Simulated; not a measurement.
**LiBr+ (doublet): one geometry, many settings at distance Br1–Li2 = 2.737 Å**

Aim: run LiBr+ (doublet) at one geometry under a spread of methods and options, and see what each costs and gives.

Method: the settings change from run to run; program: unnamed code, Gaussian basis.

67 further runs of the same task are left out: 52 for a known fault of the program, 10 that didn't finish, 5 set aside as unsound or not needed.

## Step 1: The system

The geometry derives from a PBE0/def2-TZVP stationary point (not a proven minimum). One bond is set to the value named and the two fragments are kept rigid. No spin-orbit coupling is included. The filled d shell of Br may be among the frozen orbitals whatever the setting's name suggests; the logs give the count.

2 atoms, charge 1, spin multiplicity 2.

Atoms are counted from 1 here; the program's logs count them from 0.

Bond lengths: Br1–Li2 2.737 Å.

## Step 2: NEVPT2(1,3)/cc-pVDZ

File in.yaml:

```yaml
crystal:
  periodic: [false, false, false]
  atoms:
    - {symbol: Br, position_ang: [0.000000, 0.000000, 0.000000]}
    - {symbol: Li, position_ang: [0.000000, 0.000000, 2.737000]}
basis:
  gaussian: {orbitals: cc-pVDZ, point_charges: [{charge: 1.00, position_ang: [3.884, 0.553, 0.622]}]}
total_charge: 1
magnetization: {spin_polarized: false, initial_magnetization: 1}
correlation: {method: sc_nevpt2, electrons: valence, active_space: {window: {electrons: 1, orbitals: 3}}}
scf: {lower_state_search: off}
```

The run is started by

```
$ dft run in.yaml --threads 1 --pin off --events-out ev --progress --plain --max-ram 2393MiB
```

What it wrote:

```text
Functional definition: HF
  name "HF"
  cite "Fock, Z. Phys. 61, 126 (1930) doi:10.1007/BF01340294"
  parent pbe
  exchange = exact_x
  correlation = 0
these checks for a lower state are left out or cut short: stability, starts, cluster_reference, orbital_swaps, neighbouring_geometries, increment
445 factors; integrals over basis functions are off by at most 3.1e-4 eV
mean field evaluation 1: about -70191.4237 eV, gradient 1.3e1 eV
mean field evaluation 2: about -70191.4264 eV, gradient 1.3e1 eV
mean field evaluation 4: about -70191.9571 eV, gradient 4.4e-1 eV
mean field evaluation 8: about -70191.9588 eV, gradient 5.6e-4 eV
mean field -70191.95879156 eV, -2579.5069077713 hartree, gradient 4.0e-6 eV, S^2 0.750000; 0 other end points of the search recorded, 0 dependent functions left out
reference -70191.95879156 eV, -2579.5069077713 hartree; 19, 18 occupied and 22, 23 virtual orbitals, 445 factors
state -70191.95879156 eV, -2579.5069077713 hartree
state -70191.95879156 eV, -2579.5069077713 hartree; corrected -70195.00354512 eV, -2579.6188004009 hartree
WARN: 2 active orbitals are nearly empty or full. The corrections depend on them more than the energy does, and are more stable in an active space without them
Total energy: -70195.00354512 eV, -2579.6188004009 hartree
Checks for a lower state left out: stability, starts, cluster_reference, orbital_swaps, neighbouring_geometries, increment
```

Run time: 0.72 s. Hardware: 1 thread of Arm Neoverse V1, shared host.

From the report: 3 determinants; active occupations 1.00, 0.00, 0.00. 

## Step 3: BCCD on UHF/def2-SVPD

File in.yaml:

```yaml
crystal:
  periodic: [false, false, false]
  atoms:
    - {symbol: Br, position_ang: [0.000000, 0.000000, 0.000000]}
    - {symbol: Li, position_ang: [0.000000, 0.000000, 2.737000]}
basis:
  gaussian: {orbitals: def2-SVPD}
total_charge: 1
magnetization: {spin_polarized: true, initial_magnetization: 1}
hamiltonian: {pseudopotentials: {relativity: none}}
correlation: {method: bccd, electrons: outside_noble_gas, diis_vectors: 4}
```

Same command.

What it wrote:

```text
Functional definition: HF
  name "HF"
  cite "Fock, Z. Phys. 61, 126 (1930) doi:10.1007/BF01340294"
  parent pbe
  exchange = exact_x
  correlation = 0
560 factors; integrals over basis functions are off by at most 3.3e-4 eV
mean field evaluation 1: about -70186.6510 eV, gradient 1.3e1 eV
mean field evaluation 2: about -70186.6531 eV, gradient 1.3e1 eV
mean field evaluation 4: about -70187.3273 eV, gradient 7.2e-1 eV
mean field evaluation 8: about -70187.3328 eV, gradient 8.6e-4 eV
mean field evaluation 16: about -70187.3328 eV, gradient 4.2e-2 eV
mean field evaluation 32: about -70186.6711 eV, gradient 1.7e-6 eV
mean field evaluation 64: about -70186.6711 eV, gradient 3.3e-3 eV
mean field evaluation 96: about -70186.6689 eV, gradient 3.6e-1 eV
mean field evaluation 128: about -70186.6711 eV, gradient 6.5e-4 eV
mean field -70187.33283131 eV, -2579.3369068678 hartree, gradient 5.2e-6 eV, S^2 0.756913; 9 other end points of the search recorded, 0 dependent functions left out
determinant -70187.33283131 eV, -2579.3369068678 hartree, with singles and doubles -70190.53299272 eV, -2579.4545106304 hartree
determinant -70186.67107589 eV, -2579.3125878047 hartree, with singles and doubles -70189.89335275 eV, -2579.4310042950 hartree
15 core orbitals not correlated: weight in the atoms' cores, before any rotation towards them, 1.000 or more for the frozen orbitals, at most 0.000 for the correlated occupied ones
reference -70187.33283131 eV, -2579.3369068678 hartree; 4, 3 occupied and 34, 35 virtual orbitals, 560 factors
second order -2.78284026 eV of doubles, -0.00000000 eV of singles
cycle   1  -3.19616790 eV  change   -9.8e-2 eV  update   1.1e-2
cycle   2  -3.20008432 eV  change   -3.9e-3 eV  update   3.3e-3
cycle   3  -3.20081256 eV  change   -7.3e-4 eV  update   1.4e-3
cycle   4  -3.20091520 eV  change   -1.0e-4 eV  update   4.5e-4
cycle   5  -3.20092802 eV  change   -1.3e-5 eV  update   1.8e-4
cycle   6  -3.20094963 eV  change   -2.2e-5 eV  update   7.2e-5
cycle   7  -3.20096005 eV  change   -1.0e-5 eV  update   2.8e-5
cycle   8  -3.20096090 eV  change   -8.5e-7 eV  update   9.8e-6
cycle   9  -3.20096142 eV  change   -5.2e-7 eV  update   4.0e-6
Total energy: -70190.53379273 eV, -2579.4545400301 hartree
```

It took 2.9 s on 1 thread of Arm Neoverse V1, shared host.

From the report: ⟨S²⟩ of the determinant 0.757 (pure doublet: 0.75); correlation -3.2010 eV; largest double amplitude 0.03.

## Step 4: BCCD(T) on UHF/cc-pVDZ

File in.yaml:

```yaml
crystal:
  periodic: [false, false, false]
  atoms:
    - {symbol: Br, position_ang: [0.000000, 0.000000, 0.000000]}
    - {symbol: Li, position_ang: [0.000000, 0.000000, 2.737000]}
basis:
  gaussian: {orbitals: cc-pVDZ}
total_charge: 1
magnetization: {spin_polarized: true, initial_magnetization: 1}
correlation: {method: bccd_t, electrons: outside_noble_gas}
output: {forces: true}
```

Same command.

What it wrote:

```text
Functional definition: HF
  name "HF"
  cite "Fock, Z. Phys. 61, 126 (1930) doi:10.1007/BF01340294"
  parent pbe
  exchange = exact_x
  correlation = 0
445 factors; integrals over basis functions are off by at most 3.1e-4 eV
mean field evaluation 1: about -70194.4934 eV, gradient 1.0e1 eV
mean field evaluation 2: about -70194.4963 eV, gradient 1.0e1 eV
mean field evaluation 4: about -70195.1317 eV, gradient 5.5e-1 eV
mean field evaluation 8: about -70195.1345 eV, gradient 3.1e-4 eV
mean field evaluation 16: about -70194.4307 eV, gradient 7.8e0 eV
mean field evaluation 32: about -70194.5429 eV, gradient 6.4e-1 eV
mean field evaluation 64: about -70195.1344 eV, gradient 7.0e-2 eV
mean field evaluation 96: about -70194.4896 eV, gradient 1.7e-3 eV
mean field -70195.13451907 eV, -2579.6236136046 hartree, gradient 8.7e-7 eV, S^2 0.756213; 9 other end points of the search recorded, 0 dependent functions left out
determinant -70195.13451907 eV, -2579.6236136046 hartree, with singles and doubles -70198.09296198 eV, -2579.7323343763 hartree
determinant -70194.48962081 eV, -2579.5999140308 hartree, with singles and doubles -70197.45813625 eV, -2579.7090049612 hartree
15 core orbitals not correlated: weight in the atoms' cores, before any rotation towards them, 1.000 or more for the frozen orbitals, at most 0.000 for the correlated occupied ones
reference -70195.13451907 eV, -2579.6236136046 hartree; 4, 3 occupied and 22, 23 virtual orbitals, 445 factors
second order -2.56921808 eV of doubles, -0.00000000 eV of singles
cycle   1  -2.96066952 eV  change   -4.1e-2 eV  update   1.0e-2
cycle   2  -2.96402170 eV  change   -3.4e-3 eV  update   3.2e-3
cycle   3  -2.96476640 eV  change   -7.4e-4 eV  update   1.6e-3
cycle   4  -2.96485608 eV  change   -9.0e-5 eV  update   5.2e-4
cycle   5  -2.96487216 eV  change   -1.6e-5 eV  update   2.2e-4
cycle   6  -2.96490111 eV  change   -2.9e-5 eV  update   9.4e-5
cycle   7  -2.96491332 eV  change   -1.2e-5 eV  update   3.0e-5
cycle   8  -2.96491394 eV  change   -6.2e-7 eV  update   9.0e-6
cycle   9  -2.96491318 eV  change    7.6e-7 eV  update   3.2e-6
cycle  10  -2.96491313 eV  change    5.2e-8 eV  update   9.5e-7
cycle  11  -2.96491315 eV  change   -2.4e-8 eV  update   3.2e-7
perturbative correction -0.03384303 eV, -0.0012437086 hartree
the calculation of the forces begins
Total energy: -70198.13327525 eV, -2579.7338158618 hartree
Atom 0 at     0.000000     0.000000     0.000000 Å, force     0.000000     0.000000     0.160996 eV/Å
Atom 1 at     0.000000     0.000000     2.737000 Å, force     0.000000    -0.000000    -0.160996 eV/Å
Dipole moment:     0.000000    -0.000000     2.130388 e Å
```

Wall time 2.8 s (1 thread of Arm Neoverse V1, shared host).

From the report: ⟨S²⟩ of the determinant 0.756 (pure doublet: 0.75); correlation -2.9988 eV; largest double amplitude 0.05.

## Step 5: NEVPT2(5,5)/def2-mTZVP

File in.yaml:

```yaml
crystal:
  periodic: [false, false, false]
  atoms:
    - {symbol: Br, position_ang: [0.000000, 0.000000, 0.000000]}
    - {symbol: Li, position_ang: [0.000000, 0.000000, 2.737000]}
basis:
  gaussian: {orbitals: def2-mTZVP, fitting: {mean_field: def2-universal-jkfit}}
total_charge: 1
magnetization: {spin_polarized: false, initial_magnetization: 1}
correlation: {method: sc_nevpt2, electrons: outside_noble_gas, active_space: {window: {electrons: 5, orbitals: 5}}}
accuracy: high
scf: {lower_state_search: light}
```

The command is unchanged.

What it wrote:

```text
Functional definition: HF
  name "HF"
  cite "Fock, Z. Phys. 61, 126 (1930) doi:10.1007/BF01340294"
  parent pbe
  exchange = exact_x
  correlation = 0
317 factors; integrals over basis functions are off by at most 1.2e0 eV
mean field evaluation 1: about -70195.1681 eV, gradient 1.7e1 eV
mean field evaluation 2: about -70195.6566 eV, gradient 9.9e0 eV
mean field evaluation 4: about -70195.7308 eV, gradient 1.7e-1 eV
mean field evaluation 8: about -70195.7309 eV, gradient 5.0e-2 eV
mean field evaluation 16: about -70195.1341 eV, gradient 4.9e-1 eV
mean field evaluation 32: about -70195.0769 eV, gradient 4.0e-5 eV
mean field -70195.73096791 eV, -2579.6455326954 hartree, gradient 2.3e-8 eV, S^2 0.750000; 9 other end points of the search recorded, 0 dependent functions left out
reference -70195.73096791 eV, -2579.6455326954 hartree; 19, 18 occupied and 25, 26 virtual orbitals, 317 factors
state -70196.46193713 eV, -2579.6723953187 hartree
state -70196.46193713 eV, -2579.6723953187 hartree; corrected -70198.74363498 eV, -2579.7562461682 hartree
state -70196.45902986 eV, -2579.6722884785 hartree
state -70196.45902986 eV, -2579.6722884785 hartree; corrected -70198.74431686 eV, -2579.7562712267 hartree
state -70196.45902986 eV, -2579.6722884785 hartree; corrected -70198.74431686 eV, -2579.7562712267 hartree
state -70196.41607448 eV, -2579.6707098974 hartree
state -70196.41607448 eV, -2579.6707098974 hartree; corrected -70198.71832691 eV, -2579.7553161137 hartree
state -70196.45902986 eV, -2579.6722884785 hartree; corrected -70198.74431686 eV, -2579.7562712267 hartree
the orbitals are reached from a further start. From the first start the search ends at -70196.46189503 eV, -2579.6723937715 hartree
WARN: the results are in doubt because another end's mean lies 0.003 eV lower, and its corrected mean 0.001 eV higher
Total energy: -70198.74431686 eV, -2579.7562712267 hartree
In doubt: another end's mean lies 0.003 eV lower, and its corrected mean 0.001 eV higher
```

Run time: 4.6 s. Hardware: 1 thread of Arm Neoverse V1, shared host.

From the report: 48 determinants; active occupations 1.99, 1.98, 1.00, 0.01, 0.01. The program marks this result as in doubt; its last lines say why.

## Step 6: CCSDT on UHF/aug-cc-pVDZ

File in.yaml:

```yaml
crystal:
  periodic: [false, false, false]
  atoms:
    - {symbol: Br, position_ang: [0.000000, 0.000000, 0.000000]}
    - {symbol: Li, position_ang: [0.000000, 0.000000, 2.737000]}
basis:
  gaussian: {orbitals: aug-cc-pVDZ}
total_charge: 1
magnetization: {spin_polarized: true, initial_magnetization: 1}
correlation: {method: ccsdt, electrons: outside_noble_gas}
output: {forces: true}
```

Launched as before.

What it wrote:

```text
Functional definition: HF
  name "HF"
  cite "Fock, Z. Phys. 61, 126 (1930) doi:10.1007/BF01340294"
  parent pbe
  exchange = exact_x
  correlation = 0
995 factors; integrals over basis functions are off by at most 1.7e-7 eV
mean field evaluation 1: about -70194.5333 eV, gradient 1.1e1 eV
mean field evaluation 2: about -70194.5366 eV, gradient 1.1e1 eV
mean field evaluation 4: about -70195.1954 eV, gradient 5.6e-1 eV
mean field evaluation 8: about -70195.1983 eV, gradient 3.2e-4 eV
mean field evaluation 16: about -70194.4095 eV, gradient 7.9e0 eV
mean field evaluation 32: about -70194.6030 eV, gradient 6.6e-1 eV
mean field evaluation 64: about -70194.5366 eV, gradient 1.1e1 eV
mean field evaluation 96: about -70194.5498 eV, gradient 4.2e-4 eV
mean field evaluation 128: about -70195.1940 eV, gradient 4.1e-1 eV
mean field -70195.19832064 eV, -2579.6259582693 hartree, gradient 1.3e-6 eV, S^2 0.756738; 9 other end points of the search recorded, 0 dependent functions left out
determinant -70195.19832064 eV, -2579.6259582693 hartree, with singles and doubles -70198.29759958 eV, -2579.7398546695 hartree
determinant -70194.54976682 eV, -2579.6021243560 hartree, with singles and doubles -70197.66479812 eV, -2579.7165996448 hartree
15 core orbitals not correlated: weight in the atoms' cores, before any rotation towards them, 1.000 or more for the frozen orbitals, at most 0.000 for the correlated occupied ones
reference -70195.19832064 eV, -2579.6259582693 hartree; 4, 3 occupied and 40, 41 virtual orbitals, 995 factors
second order -2.69286364 eV of doubles, -0.00000000 eV of singles
cycle   1  -3.01996618 eV  change   -3.3e-1 eV  update   4.1e-2
cycle   2  -3.15455478 eV  change   -1.3e-1 eV  update   1.5e-2
cycle   3  -3.16817063 eV  change   -1.4e-2 eV  update   5.2e-3
cycle   4  -3.16832421 eV  change   -1.5e-4 eV  update   2.1e-3
cycle   5  -3.16840641 eV  change   -8.2e-5 eV  update   9.5e-4
cycle   6  -3.16846142 eV  change   -5.5e-5 eV  update   5.2e-4
cycle   7  -3.16851992 eV  change   -5.9e-5 eV  update   2.1e-4
cycle   8  -3.16856666 eV  change   -4.7e-5 eV  update   9.4e-5
cycle   9  -3.16856479 eV  change    1.9e-6 eV  update   3.7e-5
cycle  10  -3.16855130 eV  change    1.3e-5 eV  update   1.8e-5
cycle  11  -3.16855150 eV  change   -2.1e-7 eV  update   8.5e-6
cycle  12  -3.16855510 eV  change   -3.6e-6 eV  update   3.1e-6
cycle  13  -3.16855641 eV  change   -1.3e-6 eV  update   1.5e-6
cycle  14  -3.16855691 eV  change   -5.0e-7 eV  update   6.6e-7
cycle  15  -3.16855703 eV  change   -1.2e-7 eV  update   3.2e-7
the calculation of the forces begins
Total energy: -70198.36687768 eV, -2579.7424005925 hartree
Atom 0 at     0.000000     0.000000     0.000000 Å, force    -0.000000     0.000000     0.164233 eV/Å
Atom 1 at     0.000000     0.000000     2.737000 Å, force     0.000000    -0.000000    -0.164233 eV/Å
Dipole moment:    -0.000000    -0.000000     2.098986 e Å
```

Run time: 81 s. Hardware: 1 thread of Arm Neoverse V1, shared host; peak memory 0.81 GiB.

From the report: ⟨S²⟩ of the determinant 0.757 (pure doublet: 0.75); correlation -3.1686 eV; T1 0.007; largest double amplitude 0.04.

## Step 7: All runs side by side

Where basis and cores are those of an earlier FCI/cc-pVDZ run (-70198.1413 eV), and the state is the same kind, the miss against it is given. † marks a result that the program doubts.

```tsv
level	correlated	functions	energy (eV)	from FCI (meV)	time
NEVPT2(1,3)/cc-pVDZ (beside a point charge) †	valence	41	-70195.0035		0.72 s
BCCD on UHF/def2-SVPD	outside noble gas	53	-70190.5338		2.9 s
BCCD(T) on UHF/cc-pVDZ	outside noble gas	41	-70198.1333	8.1	2.8 s
NEVPT2(5,5)/def2-mTZVP †	outside noble gas	44	-70198.7443		4.6 s
CCSDT on UHF/aug-cc-pVDZ	outside noble gas	59	-70198.3669		81 s
```

## Step 8: Outcome

```
quantity                                                  value
    runs                                                      5
quickest  NEVPT2(1,3)/cc-pVDZ (beside a point charge) †, 0.72 s
 slowest                         CCSDT on UHF/aug-cc-pVDZ, 81 s
```

**Reading.** Total energies in different bases, with other cores or another treatment of relativity can't be set against each other. CCSDT on UHF/aug-cc-pVDZ took 113 times as long as NEVPT2(1,3)/cc-pVDZ (beside a point charge) †; the jobs differ in more than the method.
